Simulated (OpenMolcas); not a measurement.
# Nb²⁺ among point charges: CASSCF and CASPT2 levels and susceptibility

How does a field of 6 point charges split the states of Nb²⁺, and what χT follows?

The numbers are computed with OpenMolcas 26.06 (state-averaged CASSCF and CASPT2, spin-orbit coupling by RASSI with atomic mean-field integrals), except any that are marked as measured or tabulated.

**1. Starting point**

```
Species                           : Nb²⁺ (niobium, Z = 41, 39 electrons)
Basis                             : ANO-RCC-VTZP [7s6p4d2f1g], 68 functions
Scalar Hamiltonian                : DKH2, point nucleus
Inactive shells                   : 1s 2s 2p 3s 3p 3d 4s 4p
Active space                      : 3 electrons in 5 orbitals (4d)
Some configurations of this space : 4d3
Orbitals                          : optimised for each spin and parity, averaged over all roots
```

Outer shells as boxes (Hund's rule):

4d3
```
4d [↑ ][↑ ][↑ ][  ][  ]
```

The ion sits among 6 point charges of -0.75 e arranged as a trigonal prism (D3h), 2.1 Å from the ion, with a polar angle of 44.7° against the regular 49.1°.

The work runs as a chain of OpenMolcas steps in one folder; each step below is one input file. Labels, J, g values, rates, χT and fits are worked out afterwards by a script from the matrices that RASSI stores.

**2. Basis and integrals**

a.inp

```
&GATEWAY
Coord
1

Nb 0.0 0.0 0.0
Basis=ANO-RCC-VTZP
Group=NoSym
NoMove
AngMom=0.0 0.0 0.0
AMFI
XField
6 Angstrom 0
1.476634 0.000000 1.493169 -0.750000
-0.738317 1.278802 1.493169 -0.750000
-0.738317 -1.278802 1.493169 -0.750000
1.476634 0.000000 -1.493169 -0.750000
-0.738317 1.278802 -1.493169 -0.750000
-0.738317 -1.278802 -1.493169 -0.750000
&SEWARD
```

Launch:

```console
> OMP_NUM_THREADS=1 MOLCAS_MEM=1689 MOLCAS_PROJECT=a pymolcas a.inp > a.log
```

Standard output:

```text
Basis set label: NB.ANO-RCC...7S6P4D2F1G.

      Electronic valence basis set:
      ------------------
      Associated Effective Charge  41.000000 au
      Associated Actual Charge     41.000000 au
      Nuclear Model: Point charge

      Shell  nPrim  nBasis  Cartesian Spherical Contaminant
         s      21       7        X
         p      18       6        X
         d      13       4                 X
         f       6       2                 X
         g       4       1                 X
                  Relativistic Douglas-Kroll-Hess integrals:
                    - DKH order of Hamiltonian: 2
                    - DKH order of Properties : 0
                  Atomic mean-field integrals
```

**3. Reference wave functions, quartets, 10 roots**

a.inp

```
&RASSCF
FileOrb=start.orb
Symmetry=1
Spin=4
nActEl=3 0 0
Inactive=18
Ras2=5
CIRoot=10 10 1
SDav=10
CIMx=300
Iter=120 100
PrWF=0.3
OrbListing=Nothing
MaxOrb=0
>>> COPY $Project.JobIph JOB001
```

start.orb holds the contracted functions of the basis, ordered by shell, or the orbitals of the step before.

Standard output, shortened:

```text
[...]
      Number of active orbitals                  5
[...]
      Spin quantum number                      1.5
[...]
      Active orbitals                            5
[...]
      Number of CSFs                            10
      Number of root(s) required                10
[...]
      Convergence after 21 iterations
[...]
      Natural orbitals and occupation numbers for root  1
      sym 1:   0.966724   0.033276   0.966724   0.033276   1.000000
      Natural orbitals and occupation numbers for root  2
      sym 1:   0.783444   0.216556   0.216556   0.783444   1.000000
      Natural orbitals and occupation numbers for root  3
      sym 1:   0.783444   0.783444   1.000000   0.216556   0.216556
::    RASSCF root number  1 Total energy:  -3818.42346515
::    RASSCF root number  2 Total energy:  -3818.40014138
::    RASSCF root number  3 Total energy:  -3818.40014137
[...]
::    RASSCF root number  7 Total energy:  -3818.36547484
::    RASSCF root number  8 Total energy:  -3818.35813371
::    RASSCF root number  9 Total energy:  -3818.35813368
::    RASSCF root number 10 Total energy:  -3818.32076702
```

**4. CASSCF: doublets, 40 roots**

a.inp

```
&RASSCF
FileOrb=start.orb
Symmetry=1
Spin=2
nActEl=3 0 0
Inactive=18
Ras2=5
CIRoot=40 40 1
SDav=40
CIMx=300
Iter=120 100
PrWF=0.3
OrbListing=Nothing
MaxOrb=0
>>> COPY $Project.JobIph JOB002
```

Standard output, shortened:

```text
[...]
      Number of active orbitals                  5
[...]
      Spin quantum number                      0.5
[...]
      Active orbitals                            5
[...]
      Number of CSFs                            40
      Number of root(s) required                40
[...]
      Convergence after 15 iterations
[...]
      Natural orbitals and occupation numbers for root  1
      sym 1:   1.270434   0.031138   0.702062   0.030230   0.966137
      Natural orbitals and occupation numbers for root  2
      sym 1:   1.268469   0.030230   0.970315   0.031138   0.699848
      Natural orbitals and occupation numbers for root  3
      sym 1:   0.997678   0.002633   0.955113   0.003086   1.041490
::    RASSCF root number  1 Total energy:  -3818.37177959
::    RASSCF root number  2 Total energy:  -3818.37177959
::    RASSCF root number  3 Total energy:  -3818.36572940
[...]
::    RASSCF root number 27 Total energy:  -3818.30277074
::    RASSCF root number 28 Total energy:  -3818.29303671
::    RASSCF root number 29 Total energy:  -3818.29176236
::    RASSCF root number 30 Total energy:  -3818.28860729
```

**5. State interaction with spin-orbit coupling**

a.inp

```
&RASSI
NrOfJobIphs=2 10 40
1 2 3 4 5 6 7 8 9 10
1 2 3 4 5 6 7 8 9 10 11 12 13 14 15 16 17 18 19 20 21 22 23 24 25 26 27
28 29 30 31 32 33 34 35 36 37 38 39 40
IphNames
JOB001
JOB002
EJob
SpinOrbit
DIPRint=1.0
SOCoupling=1000.0
Subsets=2
Property=9
'ANGMOM' 1 'ANGMOM' 2 'ANGMOM' 3 'MLTPL  1' 1 'MLTPL  1' 2 'MLTPL  1' 3
'AMFI' 1 'AMFI' 2 'AMFI' 3
SOProperty=3
'ANGMOM' 1 'ANGMOM' 2 'ANGMOM' 3
```

Standard output:

```text
SPIN-FREE ENERGIES:
  (Shifted by EMIN (a.u.) =      -3818.4234651550)

 SF State       Relative EMIN(au)   Rel lowest level(eV)    D:o, cm**(-1)      L_eff

     1             0.0000000000        0.0000000000              0.0000         2.7
     2             0.0233237748        0.6346722457           5118.9769         2.7
     3             0.0233237872        0.6346725812           5118.9796         2.7
     4             0.0284524542        0.7742307202           6244.5919         2.9
     5             0.0289832981        0.7886757195           6361.0987         2.9
    11             0.0516855638        1.4064358412          11343.6701         3.3
    12             0.0516855669        1.4064359245          11343.6707         3.3
    13             0.0577357552        1.5710699345          12671.5336         4.3
    14             0.0577357559        1.5710699535          12671.5337         4.3
     6             0.0579903119        1.5779967767          12727.4023         2.8
     7             0.0579903136        1.5779968212          12727.4027         2.8
     8             0.0653314482        1.7777592698          14338.5955         1.0
     9             0.0653314721        1.7777599220          14338.6008         1.0
    15             0.0660167818        1.7964081479          14489.0088         3.1
    16             0.0673271012        1.8320637546          14776.5907         3.7
    17             0.0692169989        1.8834904916          15191.3753         3.7
    18             0.0704135737        1.9160509513          15453.9931         1.9
    19             0.0704135872        1.9160513181          15453.9961         1.9
    20             0.0757652203        2.0616766729          16628.5438         3.6
    21             0.0757652297        2.0616769303          16628.5459         3.6
    22             0.0774080871        2.1063813554          16989.1114         4.7
    23             0.0774080871        2.1063813554          16989.1114         4.7
    24             0.0815717181        2.2196795274          17902.9228         2.9
    25             0.0896857843        2.4404745185          19683.7545         4.6
    26             0.0905366412        2.4636275137          19870.4960         4.6
    27             0.0944562902        2.5702865965          20730.7595         4.1
    28             0.0944562902        2.5702865965          20730.7595         4.1
    29             0.0960123739        2.6126297900          21072.2804         3.3
    30             0.0960123983        2.6126304556          21072.2857         3.3
    10             0.1026981353        2.7945586273          22539.6354         1.2
    31             0.1114386516        3.0324001915          24457.9570         3.3
    32             0.1114386759        3.0324008530          24457.9623         3.3
    33             0.1157902727        3.1508138348          25413.0274         4.2
    34             0.1157902727        3.1508138348          25413.0274         4.2
    35             0.1175677704        3.1991820118          25803.1431         2.6
    36             0.1175677715        3.1991820396          25803.1433         2.6
    37             0.1206944184        3.2842624377          26489.3630         2.6
    38             0.1304284424        3.5491387231          28625.7343         3.6
    39             0.1317027989        3.5838157293          28905.4232         3.0
    40             0.1348578633        3.6696694073          29597.8798         3.0
Eigenvalues of complex Hamiltonian:
   -----------------------------------
  (Shifted by EMIN (a.u.) =      -3818.4234651550)

 SO State       Relative EMIN(au)   Rel lowest level(eV)    D:o, cm**(-1)     J-value

     1            -0.0007414383        0.0000000000              0.0000         2.8
     2            -0.0007414383        0.0000000000              0.0000         2.8
     3            -0.0003134996        0.0116448035             93.9217         2.7
     4            -0.0003134996        0.0116448035             93.9217         2.7
     5             0.0222082124        0.6244918075           5036.8661         2.9
     6             0.0222082124        0.6244918075           5036.8661         2.9
     7             0.0229013746        0.6433537142           5188.9976         3.3
     8             0.0229013746        0.6433537142           5188.9976         3.3
     9             0.0234304368        0.6577502290           5305.1134         3.1
    10             0.0234304368        0.6577502290           5305.1134         3.1
    11             0.0240846912        0.6755533972           5448.7056         2.7
    12             0.0240846912        0.6755533972           5448.7056         2.7
    13             0.0247735490        0.6942981725           5599.8924         1.5
    14             0.0247735490        0.6942981725           5599.8924         1.5
    15             0.0272545259        0.7618089954           6144.4039         1.9
    16             0.0272545259        0.7618089954           6144.4039         1.9
    17             0.0297267121        0.8290806081           6686.9861         1.9
    18             0.0297267121        0.8290806081           6686.9861         1.9
    19             0.0320024720        0.8910071884           7186.4576         1.5
    20             0.0320024720        0.8910071884           7186.4576         1.5
    21             0.0508766541        1.4045998482          11328.8618         2.7
    22             0.0508766541        1.4045998482          11328.8618         2.7
    23             0.0521795039        1.4400521969          11614.8043         2.6
    24             0.0521795039        1.4400521969          11614.8043         2.6
    25             0.0553654648        1.5267466111          12314.0419         2.5
    26             0.0553654648        1.5267466111          12314.0419         2.5
    27             0.0568438104        1.5669744444          12638.5012         2.4
    28             0.0568438104        1.5669744444          12638.5012         2.4
    29             0.0572273705        1.5774116463          12722.6829         2.8
    30             0.0572273705        1.5774116463          12722.6829         2.8
    31             0.0576168710        1.5880104951          12808.1684         2.4
    32             0.0576168710        1.5880104951          12808.1684         2.4
    33             0.0584448057        1.6105397444          12989.8791         2.8
    34             0.0584448057        1.6105397444          12989.8791         2.8
    35             0.0595778686        1.6413719568          13238.5576         2.5
    36             0.0595778686        1.6413719568          13238.5576         2.5
    37             0.0629681497        1.7336262066          13982.6383         1.7
    38             0.0629681497        1.7336262066          13982.6383         1.7
    39             0.0635952426        1.7506902726          14120.2693         1.5
    40             0.0635952426        1.7506902726          14120.2693         1.5
    41             0.0647195650        1.7812846447          14367.0296         1.6
Weights of the five most important spin-orbit-free states for each spin-orbit state.

 SO State  Total energy (au)           Spin-free states, spin, and weights
 -------------------------------------------------------------------------------------------------------
    1        -0.000741       1 1.5  0.9749    2 1.5  0.0108    3 1.5  0.0108   15 0.5  0.0028   19 0.5  0.0002
    2        -0.000741       1 1.5  0.9749    2 1.5  0.0108    3 1.5  0.0108   15 0.5  0.0028   19 0.5  0.0002
    3        -0.000313       1 1.5  0.9900    2 1.5  0.0043    3 1.5  0.0043   18 0.5  0.0005   19 0.5  0.0005
    4        -0.000313       1 1.5  0.9900    2 1.5  0.0043    3 1.5  0.0043   18 0.5  0.0005   19 0.5  0.0005
    5         0.022208       2 1.5  0.4975    3 1.5  0.4975    1 1.5  0.0035   37 0.5  0.0005    6 1.5  0.0002
    6         0.022208       2 1.5  0.4975    3 1.5  0.4975    1 1.5  0.0035   37 0.5  0.0005    6 1.5  0.0002
    7         0.022901       2 1.5  0.4869    3 1.5  0.4869    1 1.5  0.0182    6 1.5  0.0019    7 1.5  0.0019
    8         0.022901       2 1.5  0.4869    3 1.5  0.4869    1 1.5  0.0182    6 1.5  0.0019    7 1.5  0.0019
    9         0.023430       3 1.5  0.4774    2 1.5  0.4773    4 1.5  0.0127    5 1.5  0.0110    1 1.5  0.0084
   10         0.023430       3 1.5  0.4774    2 1.5  0.4773    4 1.5  0.0127    5 1.5  0.0110    1 1.5  0.0084
   11         0.024085       3 1.5  0.4916    2 1.5  0.4916   11 0.5  0.0045   12 0.5  0.0045    4 1.5  0.0020
   12         0.024085       3 1.5  0.4916    2 1.5  0.4916   11 0.5  0.0045   12 0.5  0.0045    4 1.5  0.0020
```

These steps: 20 s of run time, 1 thread, shared host.

States without spin-orbit coupling:

```csv
state,degeneracy,E (cm-1),free-ion L (%)
4A2,1,0,F (89)
4E,2,5119,F (97)
4A1,1,6245,F (100)
4A2,1,6361,F (100)
2E,2,11344,G (65)
2E,2,12672,H (54)
4E,2,12727,F (100)
4E,2,14339,P (97)
2A1,1,14489,G (62)
2A2,1,14777,G (97)
2A1,1,15191,G (97)
2E,2,15454,P (62)
2E,2,16629,G (68)
2E,2,16989,H (90)
2A2,1,17903,P (52)
2A1,1,19684,H (99)
2A2,1,19870,H (99)
2E,2,20731,H (70)
2E,2,21072,H (46)
4A2,1,22540,P (89)
2E,2,24458,F (49)
2E,2,25413,G (56)
2E,2,25803,D (65)
2A1,1,26489,D (63)
```

With spin-orbit coupling:

| E (cm-1) | Degeneracy | Label | 2S+1 | g |
| --- | --- | --- | --- | --- |
| 0.0 | 2 | E1/2 | 4 | 2.00 3.31 3.31 |
| 93.9 | 2 | E3/2 | 4 | 0.00 0.00 5.99 |
| 5037 | 2 | E1/2 | 4 | 2.06 2.06 3.62 |
| 5189 | 2 | E1/2 | 4 | 0.38 2.73 2.73 |
| 5305 | 2 | E3/2 | 4 | 0.00 0.00 3.87 |
| 5449 | 2 | E1/2 | 4 | 0.00 0.00 7.93 |
| 5600 | 2 | E3/2 | 4 | 0.00 0.00 0.01 |
| 6144 | 2 | E1/2 | 4 | 0.84 0.84 3.80 |
| 6687 | 2 | E1/2 | 4 | 0.84 0.84 7.78 |
| 7186 | 2 | E3/2 | 4 | 0.00 0.00 11.88 |
| 11329 | 2 | E3/2 | 2 | 0.00 0.00 1.46 |
| 11615 | 2 | E1/2 | 2 | 0.44 0.44 4.94 |
| 12314 | 2 | E1/2 | 4 | 0.00 0.00 2.00 |
| 12639 | 2 | E1/2 | 2 | 0.64 0.64 5.31 |
| 12723 | 2 | E3/2 | 4 | 0.00 0.00 0.54 |
| 12808 | 2 | E3/2 | 2 | 0.00 0.00 7.95 |
| 12990 | 2 | E1/2 | 4 | 0.02 0.02 5.77 |
| 13239 | 2 | E1/2 | 4 | 0.21 0.21 9.33 |
| 13983 | 2 | E1/2 | 4 | 1.64 2.39 2.39 |
| 14120 | 2 | E1/2 | 4 | 1.95 2.91 2.91 |
| 14367 | 2 | E3/2 | 4 | 0.00 0.00 3.95 |
| 14620 | 2 | E1/2 | 2 | 0.56 0.56 2.22 |
| 14717 | 2 | E1/2 | 4 | 0.00 0.00 7.88 |
| 14976 | 2 | E1/2 | 2 | 1.20 1.20 3.32 |

The table of states holds 24 of 33 computed; the rest, higher up, is left out. Labels of spin-orbit levels are those of the rotation subgroup (D3 for D3h). Principal g values are given for doublets only; a zero marks a field direction without first-order Zeeman splitting.

Powder χT (cm³ K/mol): 0.83 at 2 K, 0.85 at 5 K, 0.89 at 10 K, 0.97 at 20 K, 1.18 at 50 K, 1.35 at 100 K, 1.43 at 150 K, 1.47 at 200 K, 1.50 at 250 K, 1.53 at 300 K.

(Part 1 of 2 ends here.)

Run times: of two timed runs behind this, the shorter needed 18 s of wall time and the longer 20 s, on one thread (processor not recorded).
